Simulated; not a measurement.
# CO on a InP(100) slab cut from the Fm-3m phase: a probe moved over the surface at fixed height

A grid of calculations on CO on a InP(100) slab cut from the Fm-3m phase (4 atoms of substrate and one adsorbate in a 1 × 1 cell), to see where the energy is lowest and how it rises around there.

Method: DFT PBE+D3(BJ), scalar-relativistic, plane waves, PAW.

2 further runs of the same task are left out: 2 set aside as unsound or not needed.

## (1) The starting structure

The structure is cubic, space group Fm-3m (No. 225). The conventional cell has a = 5.469 Å, b = 5.469 Å, c = 5.469 Å, α = 90.00°, β = 90.00°, γ = 90.00°. In (site symmetry m-3m) has 6 P at 2.73 Å as nearest neighbours. P (site symmetry m-3m) is surrounded by 6 In at 2.73 Å.

Coordinates:

```
In P
1.0
     0.00000    2.73432    2.73432
     2.73432    0.00000    2.73432
     2.73432    2.73432    0.00000
In P
1 1
Direct
  0.00000 0.00000 0.00000
  0.50000 0.50000 0.50000
```

It is the result of an earlier relaxation at this level (volume 20.44 Å³/atom; gap on the mesh: none (metal)).

## (2) Plan of the scan

Atoms count from 1 in the order of the input.

CO (O end down) is moved over the surface cell at a fixed height above a rigid substrate; the origin of the map has the adsorbate above P4; the height is held at 3.50 Å.

First coordinate, position of O5 along the first surface vector, from above P4: 8 values from 0.000 to 0.875, periodic. Second coordinate, position of O5 along the second surface vector, from above P4: 8 values from 0.000 to 0.875, periodic.

Nothing else is relaxed. Points are written as (first, second).

The two vectors of the plane (Å): (3.867, 0.000, 0.000); (0.000, 3.867, 0.000).

Of the runs on the grid, 8 are shown in the steps below; the others differ only in the two coordinates.

## (3) The run at (2/8, 2/8) of the map's two axes

A dipole layer in the vacuum cancels the field that periodic copies would set up if the slab's two faces differ.

input.yaml reads:

```yaml
crystal:
  lattice:
    - [3.8669154101, 0.0, 0.0]
    - [0.0, 3.8669154101, 0.0]
    - [0.0, 0.0, 21.7505333576]
  atoms:
    - { symbol: In, position: [0.5, 0.5, 0.1839035363] }
    - { symbol: P, position: [0.0, 0.0, 0.1839035363] }
    - { symbol: In, position: [0.0, 0.0, 0.3045632689] }
    - { symbol: P, position: [0.5, 0.5, 0.3126605332] }
    - { symbol: O, position: [0.75, 0.75, 0.4735761275] }
    - { symbol: C, position: [0.75, 0.75, 0.5264483941] }
basis:
  ecutwfc: 420
kpoints:
  mp_grid: { grid: [7, 7, 1] }
hamiltonian:
  xc: pbe
  pseudopotentials: { kind: paw, paw: { folder: soft_1 } }
  dispersion: d3bj
scf:
  occupations: { method: gaussian, width: 0.1 }
output:
  forces: true
  eigenvalues: true
efield:
  axis: 3
  dipole_correction: true
  ramp_width: 0.04
```

On the command line:

```bash
> dft run input.yaml --threads 1 --pin off --max-ram 3072MiB --backend cpu --events-out ev --progress --plain --runs-dir out
```

Standard output, cut to the lines that bear on the results:

```text
Warning: RAYON_NUM_THREADS=1 ignored (pool sized by the plan → 1); use --threads N
[...]
Pseudopotentials: kind: paw
Pseudopotential: In, paw, valence charge 13, recommended cutoff 420 eV (normal), <dir>
Pseudopotential: P, paw, valence charge 5, recommended cutoff 420 eV (normal), <dir>
Pseudopotential: O, paw, valence charge 6, recommended cutoff 420 eV (normal), <dir>
Pseudopotential: C, paw, valence charge 4, recommended cutoff 420 eV (normal), <dir>
Functional definition: PBE
[...]
Crystal: 6 atoms, lattice volume = 325.236 Å³
Basis set: ecut = 420 eV, 6433 PW (Γ), exchange–correlation on 54×54×300 points (8 copies of the dense FFT grid, shifted against one another)
Bands: 29, of which v1, the nominal top of the filled ones, is band 23 counted from 1 (22 counted from 0)
Symmetry: 2 space group operations
Space group: Cm (ITA 8), of the structure as read, at distance tolerance 6.9e-5 Å
k-points: 16 of 49 (time reversal used)
[...]
SCF iter   1: F=—  HF=-13525.731219 eV  |F-HF|=—  |Δ(HF+E_count)|=         —  Δρ=3.90e-2  dr2=6.00e0  ethr=3.10e-3  p=0.000 e·Å  D=1.66e-7 V/Å  ΔV_dip=-0.00 eV  dr2_dipole=2.45e-3  V_vac-E_F(+/−)=6.29/6.29 eV  ⟨swp⟩=9.2  Hψ=2658  notcnv=0
[...]
SCF iter  12: F=-13524.070718 eV  HF=-13524.070718 eV  |F-HF|=6.44e-9  |Δ(HF+E_count)|=   1.80e-8  Δρ=1.45e-6  dr2=8.84e-9  ethr=2.17e-10  p=-0.050 e·Å  D=-2.78e-2 V/Å  ΔV_dip=0.60 eV  dr2_dipole=9.56e-10  V_vac-E_F(+/−)=5.14/4.53 eV  ⟨swp⟩=14.9  Hψ=2274  notcnv=0
[...]
SCF converged after 12 iterations
Free energy (F): -13524.070718 eV
[...]
E sigma→0 (E₀):  -13524.058675 eV
Entropy (-TS):   -0.024085 eV (-4.014 meV/atom)
Fermi energy:    -0.504369 eV
Dipole field:    D = -0.027804 V/Å  (p = -0.049974 e·Å, saw-weighted, corrected)
Work function:   Φ+ = 5.1361 eV   Φ− = 4.5314 eV
Levels:          The Fermi level and band energies are counted from a zero that moves with the ramp; work functions are not
[...]
--- Forces (eV/Å), atoms counted from 1 ---
  atom   1  In    -0.00098076    -0.00098076     0.57465576
  atom   2  P     -0.00148838    -0.00148838    -0.52533378
  atom   3  In     0.00139248     0.00139248     0.01391479
  atom   4  P     -0.00989418    -0.00989418    -0.05040735
  atom   5  O      0.01625969     0.01625969     1.51555749
  atom   6  C     -0.00529540    -0.00529540    -1.52837378
[...]
--- Band table (eV; the first three rows and the last of 16) ---
[...]
```

Wall time 33 s (1 thread of Arm Neoverse N1, shared host); peak memory 0.47 GiB.

Read from this run: work function 5.14 eV (top face), 4.53 eV (bottom face); dipole along +c -0.050 e·Å per cell.

## (4) Point (4/8, 4/8) of the map's two axes

input.yaml, as its differences from that of step 3:

```diff
@@ -10,4 +10,4 @@
     - { symbol: P, position: [0.5, 0.5, 0.3126605332] }
-    - { symbol: O, position: [0.75, 0.75, 0.4735761275] }
-    - { symbol: C, position: [0.75, 0.75, 0.5264483941] }
+    - { symbol: O, position: [1.0, 1.0, 0.4735761275] }
+    - { symbol: C, position: [1.0, 1.0, 0.5264483941] }
 basis:
@@ -25,2 +25,6 @@
   eigenvalues: true
+  write_density: true
+  write_potential: true
+  elf: true
+  volumetric_format: npy
 efield:
```

On the command line:

```bash
> dft run input.yaml --threads 1 --pin off --max-ram 3072MiB --backend cpu --events-out ev --progress --plain --runs-dir out
```

Standard output:

```text
[... 43 lines left out ...]
SCF 1 converged in 12 iterations: F = -13524.079855 eV  dr2 = 1.38e-8
WARN: The output density's exchange-correlation potential varies sharply where the density is thin. Do not read a vacuum level from v_tot or v_xc, or from such a field of the output density. On a cell that repeats whose density bears no net charge and no dipole along the vacuum's axis use v_es (v_loc + v_h of the components); under efield.dipole_correction with no amplitude use v_es + v_field, which holds any external_charges[].barrier, or the levels of the report's work_function block, which leave it out; under a non-zero efield.amplitude the vacuum is tilted and has no level; on a cell that repeats and bears such a dipole with no correction it is tilted too, and efield.dipole_correction with no amplitude gives each side of its ramp a level where efield: is served; in a cell that repeats whose density bears a net charge (total_charge, or a fill off its count) it is curved and has none; of a slab under crystal.periodic whose density bears no net charge use v_es, which has a level on each side, short of where the two are joined; of another it falls or rises all the way out and has none; of a slab beside external_charges read slab_vacuum_level instead, which it has where they leave it neutral. The grid or the basis barely resolves most such structure, and the values can differ between equally converged runs; as a rule a tighter scf.convergence.dr2_threshold does not remove it. Where the density itself ripples (under the LDA too) a higher basis.ecutwfc lessens it. The files hold the spikes' plane waves up to the density's cutoff. Files: v_tot_of_output_density and the like, and their columns of v_z.tsv (output.write_potential); v_xc_of_output_density and the like, and their columns of v_comp_z.tsv (output.write_potential_components). Measured: with its Gaussian average of σ = 0.25 Å subtracted twice, the exchange-correlation potential is over 0.1 eV at 104 of the grid points where the equally averaged density (valence and model cores) is under 1e-3 e/Å³, and 0.888 eV at the most among them, at an averaged density of 9.1e-4 e/Å³. The input density's (outcome.potential() and, of a run that writes arrays, v_tot and v_xc) is over 0.1 eV, so measured, at 104 points of its own thin density, 0.888 eV at the most. See output.write_potential in the manual, Limitations
SCF converged after 12 iterations
Free energy (F): -13524.079855 eV
Harris-Foulkes:  -13524.079855 eV  (|F-HF|=1.33e-9)
Internal energy: -13524.055934 eV  (E = F + TS)
E sigma→0 (E₀):  -13524.067895 eV
Entropy (-TS):   -0.023921 eV (-3.987 meV/atom)
Fermi energy:    -0.484046 eV
Dipole field:    D = -0.024926 V/Å  (p = -0.044801 e·Å, saw-weighted, corrected)
Work function:   Φ+ = 5.0777 eV   Φ− = 4.5355 eV
Levels:          The Fermi level and band energies are counted from a zero that moves with the ramp; work functions are not
--- Per-component energies (eV) ---
  E_band       = -480.421263
  E_kinetic    = 811.598853
  E_local      = -20342.429748  (includes V_loc(G=0)·N_el)
  E_nonlocal   = 798.671205
  E_hartree    = 9655.918606
  E_xc         = -542.559536
  E_vxc        = -439.470583  (∫ρ·V_xc dr)
  E_paw        = -9796.701935  (= ΣΔE_a)
  E_vpaw       = -619.241539  (= ΣTr[D̂ρ^β])
  E_aug_tail   = 0.001075  (compensation charges beyond the density's cutoff)
  E_efield     = 0.000558  (sawtooth field / dipole correction)
  E_vefield    = -1.385671  (∫n·V_field dr)
  E_ewald      = 5892.511288
  E_disp       = -1.066299  (pairwise vdW)
  E_smearing   = -0.023921  (= −TS)
  E_closure    = -0.000000  (closes the sum)
  Σ components = -13524.079855   (vs F -13524.079855, Δ=0.00e0)
--- Forces (eV/Å), atoms counted from 1 ---
  atom   1  In    -0.00000000     0.00000000     0.57257095
  atom   2  P      0.00000000     0.00000000    -0.52960746
  atom   3  In     0.00000000     0.00000000     0.00429774
  atom   4  P      0.00000000     0.00000000    -0.01583123
  atom   5  O      0.00000000     0.00000000     1.50709749
  atom   6  C     -0.00000000     0.00000000    -1.53855520
  max |Σ_I F_I| component: 2.77e-5 eV/Å
--- Band table (eV; the first three rows and the last of 10) ---
  k-point 0: bands = ["-25.0240", "-14.8696", "-14.6485", "-14.6400", "-14.6027", "-14.5961", "-14.5761", "-14.5761", "-14.5632", "-14.5002", "-14.5002", "-11.9400", "-10.2427", "-10.0717", "-7.5077", "-7.5077", "-5.2907", "-3.9545", "-2.8071", "-2.2350", "-2.2350", "-1.1012", "-1.1012", "-0.5121", "0.3956", "2.2865", "2.2865", "2.8719", "3.9215"]
  k-point 1: bands = ["-25.0214", "-14.8417", "-14.6409", "-14.6263", "-14.6170", "-14.5929", "-14.5854", "-14.5767", "-14.5571", "-14.5108", "-14.5002", "-11.7806", "-10.2106", "-10.0081", "-7.5720", "-7.5022", "-5.2359", "-4.3440", "-3.8079", "-2.5492", "-2.0069", "-1.2288", "-0.9033", "0.6982", "0.8997", "2.0590", "2.3031", "2.6928", "4.0822"]
  k-point 2: bands = ["-25.0156", "-14.7776", "-14.6469", "-14.6391", "-14.6275", "-14.6038", "-14.5758", "-14.5555", "-14.5448", "-14.5227", "-14.5037", "-11.3127", "-10.1689", "-9.8572", "-7.7085", "-7.4899", "-5.8050", "-5.1130", "-4.7007", "-2.8656", "-1.3687", "-0.7639", "-0.3995", "1.2407", "1.6164", "2.1197", "2.3408", "2.4962", "4.2144"]
  k-point 9: bands = ["-24.9982", "-14.8852", "-14.8685", "-14.6225", "-14.6224", "-14.5948", "-14.5687", "-14.5168", "-14.5138", "-14.4784", "-14.4579", "-10.1050", "-9.2657", "-8.9709", "-7.7604", "-7.7565", "-4.9648", "-4.8124", "-4.7993", "-4.6724", "-3.3846", "-3.3522", "-2.4576", "-0.7323", "-0.4159", "1.5674", "1.5893", "4.1380", "4.5591"]
```

It took 28 s on 1 thread of Arm Neoverse N1, shared host; peak memory 0.45 GiB.

From the log: work function 5.08 eV (top face), 4.54 eV (bottom face); dipole along +c -0.045 e·Å per cell.

Plane-averaged electrostatic potential energy of an electron across the slab, counted from the Fermi level:

z (Å), V (eV) and a bar:
```
     0.00       4.53 #############################
     0.29       4.53 #############################
     0.58       4.53 #############################
     1.16       4.51 #############################
     1.45       4.48 #############################
     1.74       4.42 #############################
     2.03       4.27 #############################
     2.61       3.25 ###########################
     2.90       1.69 ########################
     3.19      -2.03 ##################
     3.48      -7.97 #########
     3.77     -12.29 ##
     4.35     -11.10 ###
     4.64      -5.73 ############
     4.93      -0.43 #####################
     5.22       1.77 #########################
     5.80      -1.04 ####################
     6.09      -5.97 ############
     6.38     -11.01 ####
     6.67     -13.22 
     6.96     -12.08 ##
     7.54      -1.52 ###################
     7.83       2.05 #########################
     8.12       3.58 ############################
     8.41       4.26 #############################
     8.99       4.65 #############################
     9.28       4.55 #############################
     9.57       4.07 ############################
     9.86       1.90 #########################
    10.44      -0.55 #####################
    10.73       0.28 ######################
    11.02      -0.06 ######################
    11.31      -2.01 ##################
    11.60      -1.62 ###################
    12.18       3.56 ############################
    12.47       4.49 #############################
    12.76       4.85 ##############################
    13.05       4.99 ##############################
    13.63       5.07 ##############################
    13.92       5.07 ##############################
    14.21       5.08 ##############################
    14.50       5.08 ##############################
    14.79       5.08 ##############################
    15.37       5.08 ##############################
    15.66       5.08 ##############################
    15.95       5.08 ##############################
    16.24       5.08 ##############################
    16.82       5.08 ##############################
    17.11       5.08 ##############################
    17.40       5.08 ##############################
```

Density in a lattice plane of the grid's cell (edges 3.87 and 21.75 Å, at 0.000 of the third edge), which holds P and In and O and C.

Values in e/Å³, 12 rows by 6 columns:
```
0.00 0.00 0.00 0.00 0.00 0.00
0.00 0.00 0.00 0.00 0.00 0.00
0.00 0.00 0.00 0.00 0.00 0.00
0.00 0.00 0.00 0.00 0.00 0.00
0.13 0.06 0.01 0.00 0.01 0.06
4.07 0.92 0.07 0.01 0.07 0.92
0.08 0.04 0.01 0.00 0.01 0.04
3.35 0.84 0.13 0.07 0.13 0.84
0.41 0.23 0.08 0.04 0.08 0.23
0.40 0.64 0.20 0.08 0.20 0.64
0.01 0.01 0.00 0.00 0.00 0.01
0.00 0.00 0.00 0.00 0.00 0.00
```
Columns run along the first of these edges and rows up along the second, over one cell in 6 and 12 even steps from the bottom left corner. Atoms in the plane (fractional): P at (0.00, 0.18), In at (0.00, 0.30), O at (0.00, 0.47), C at (0.00, 0.53).

ELF in the same plane.

Ten even steps from ' ' (0.00) to '@' (0.98):
```
            
            
            
            
            
            
++::      ::
@@@@::  ::@@
@@@@**  **@@
%%##::  ::##
@@%%::  ::%%
            
::::..  ..::
  ..........
----..  ..--
..##==  ==##
%%%%==  ==%%
==--      --
            
            
```
Columns run along the first of these edges and rows up along the second, over one cell in 6 and 20 even steps from the bottom left corner. Atoms in the plane (fractional): P at (0.00, 0.18), In at (0.00, 0.30), O at (0.00, 0.47), C at (0.00, 0.53).

Both are smooth fields of the valence electrons: close to the nuclei they are not physical.

Outside the cores ELF peaks at 1.00 beside C, off the lines to its neighbours, 0.9 Å from C; 0.91 beside O, off the lines to its neighbours, 0.5 Å from O; 0.88 beside P, off the lines to its neighbours, 1.0 Å from P.

## (5) Grid point (1/8, 4/8) of the map's two axes

input.yaml, as its differences from that of step 4:

```diff
@@ -10,4 +10,4 @@
     - { symbol: P, position: [0.5, 0.5, 0.3126605332] }
-    - { symbol: O, position: [1.0, 1.0, 0.4735761275] }
-    - { symbol: C, position: [1.0, 1.0, 0.5264483941] }
+    - { symbol: O, position: [0.625, 1.0, 0.4735761275] }
+    - { symbol: C, position: [0.625, 1.0, 0.5264483941] }
 basis:
```

On the command line:

```bash
> dft run input.yaml --threads 1 --pin off --max-ram 3072MiB --backend cpu --events-out ev --progress --plain --runs-dir out
```

Standard output, cut to the lines that bear on the results:

```text
[...]
WARN: The output density's exchange-correlation potential varies sharply where the density is thin. Do not read a vacuum level from v_tot or v_xc, or from such a field of the output density. On a cell that repeats whose density bears no net charge and no dipole along the vacuum's axis use [...]
SCF converged after 12 iterations
Free energy (F): -13524.075697 eV
[...]
E sigma→0 (E₀):  -13524.063633 eV
Entropy (-TS):   -0.024127 eV (-4.021 meV/atom)
Fermi energy:    -0.515214 eV
Dipole field:    D = -0.028731 V/Å  (p = -0.051640 e·Å, saw-weighted, corrected)
Work function:   Φ+ = 5.1575 eV   Φ− = 4.5326 eV
Levels:          The Fermi level and band energies are counted from a zero that moves with the ramp; work functions are not
[...]
--- Forces (eV/Å), atoms counted from 1 ---
  atom   1  In    -0.00101125     0.00000000     0.57416130
  atom   2  P      0.00002184     0.00000000    -0.52660036
  atom   3  In     0.00192604     0.00000000     0.01713699
  atom   4  P     -0.00370930     0.00000000    -0.03699087
  atom   5  O      0.00474154     0.00000000     1.50047398
  atom   6  C     -0.00199957     0.00000000    -1.52816565
[...]
--- Band table (eV; the first three rows and the last of 16) ---
[...]
```

Run time: 44 s. Hardware: 1 thread of Arm Neoverse N1, shared host; peak memory 0.47 GiB.

This gives work function 5.16 eV (top face), 4.53 eV (bottom face); dipole along +c -0.052 e·Å per cell.

Density in a lattice plane of the grid's cell (edges 3.87 and 21.75 Å, at 0.000 of the third edge), which holds P and In and O and C.

Ten even steps from ' ' (0.00 e/Å³) to '@' (10.20 e/Å³):
```
            
            
            
            
            
            
            
            
        ..  
      ..--  
      ..::  
            
            
@@::      ::
            
            
            
            
            
            
```
Columns run along the first of these edges and rows up along the second, over one cell in 6 and 20 even steps from the bottom left corner. Atoms in the plane (fractional): P at (0.00, 0.18), In at (0.00, 0.30), O at (0.62, 0.47), C at (0.62, 0.53).

ELF in the same plane.

Ten even steps from ' ' (0.00) to '@' (0.98):
```
            
            
            
            
            
            
      --++..
    **@@@@@@
--  %%@@@@@@
..  --##%%**
    ==@@@@##
            
::::..  ..::
  ..........
----..  ..--
..##==  ==##
%%%%==  ==%%
==--      --
            
            
```
Columns run along the first of these edges and rows up along the second, over one cell in 6 and 20 even steps from the bottom left corner. Atoms in the plane (fractional): P at (0.00, 0.18), In at (0.00, 0.30), O at (0.62, 0.47), C at (0.62, 0.53).

Both are smooth fields of the valence electrons: close to the nuclei they are not physical.

Outside the cores ELF peaks at 1.00 beside C, off the lines to its neighbours, 0.9 Å from C; 0.91 beside O, off the lines to its neighbours, 0.5 Å from O; 0.88 beside P, off the lines to its neighbours, 1.0 Å from P.

## (6) Point (2/8, 3/8) of the map's two axes

input.yaml, as its differences from that of step 5:

```diff
@@ -10,4 +10,4 @@
     - { symbol: P, position: [0.5, 0.5, 0.3126605332] }
-    - { symbol: O, position: [0.625, 1.0, 0.4735761275] }
-    - { symbol: C, position: [0.625, 1.0, 0.5264483941] }
+    - { symbol: O, position: [0.75, 0.875, 0.4735761275] }
+    - { symbol: C, position: [0.75, 0.875, 0.5264483941] }
 basis:
```

On the command line:

```bash
> dft run input.yaml --threads 1 --pin off --max-ram 3072MiB --backend cpu --events-out ev --progress --plain --runs-dir out
```

Standard output, cut to the lines that bear on the results:

```text
[...]
WARN: The output density's exchange-correlation potential varies sharply where the density is thin. Do not read a vacuum level from v_tot or v_xc, or from such a field of the output density. On a cell that repeats whose density bears no net charge and no dipole along the vacuum's axis use [...]
SCF converged after 12 iterations
Free energy (F): -13524.075463 eV
[...]
E sigma→0 (E₀):  -13524.063433 eV
Entropy (-TS):   -0.024061 eV (-4.010 meV/atom)
Fermi energy:    -0.503455 eV
Dipole field:    D = -0.027398 V/Å  (p = -0.049244 e·Å, saw-weighted, corrected)
Work function:   Φ+ = 5.1291 eV   Φ− = 4.5332 eV
Levels:          The Fermi level and band energies are counted from a zero that moves with the ramp; work functions are not
[...]
--- Forces (eV/Å), atoms counted from 1 ---
  atom   1  In    -0.00130956    -0.00069025     0.57376722
  atom   2  P     -0.00042720    -0.00105612    -0.52717755
  atom   3  In     0.00252227     0.00106425     0.01254443
  atom   4  P     -0.00675192    -0.00698191    -0.03465564
  atom   5  O      0.00949844     0.01137205     1.50649471
  atom   6  C     -0.00353698    -0.00366683    -1.53095695
[...]
--- Band table (eV; the first three rows and the last of 25) ---
[...]
```

Wall time 70 s (1 thread of Arm Neoverse N1, shared host); peak memory 0.52 GiB.

Read from this run: work function 5.13 eV (top face), 4.53 eV (bottom face); dipole along +c -0.049 e·Å per cell.

(Continued in part 2 of 2.)
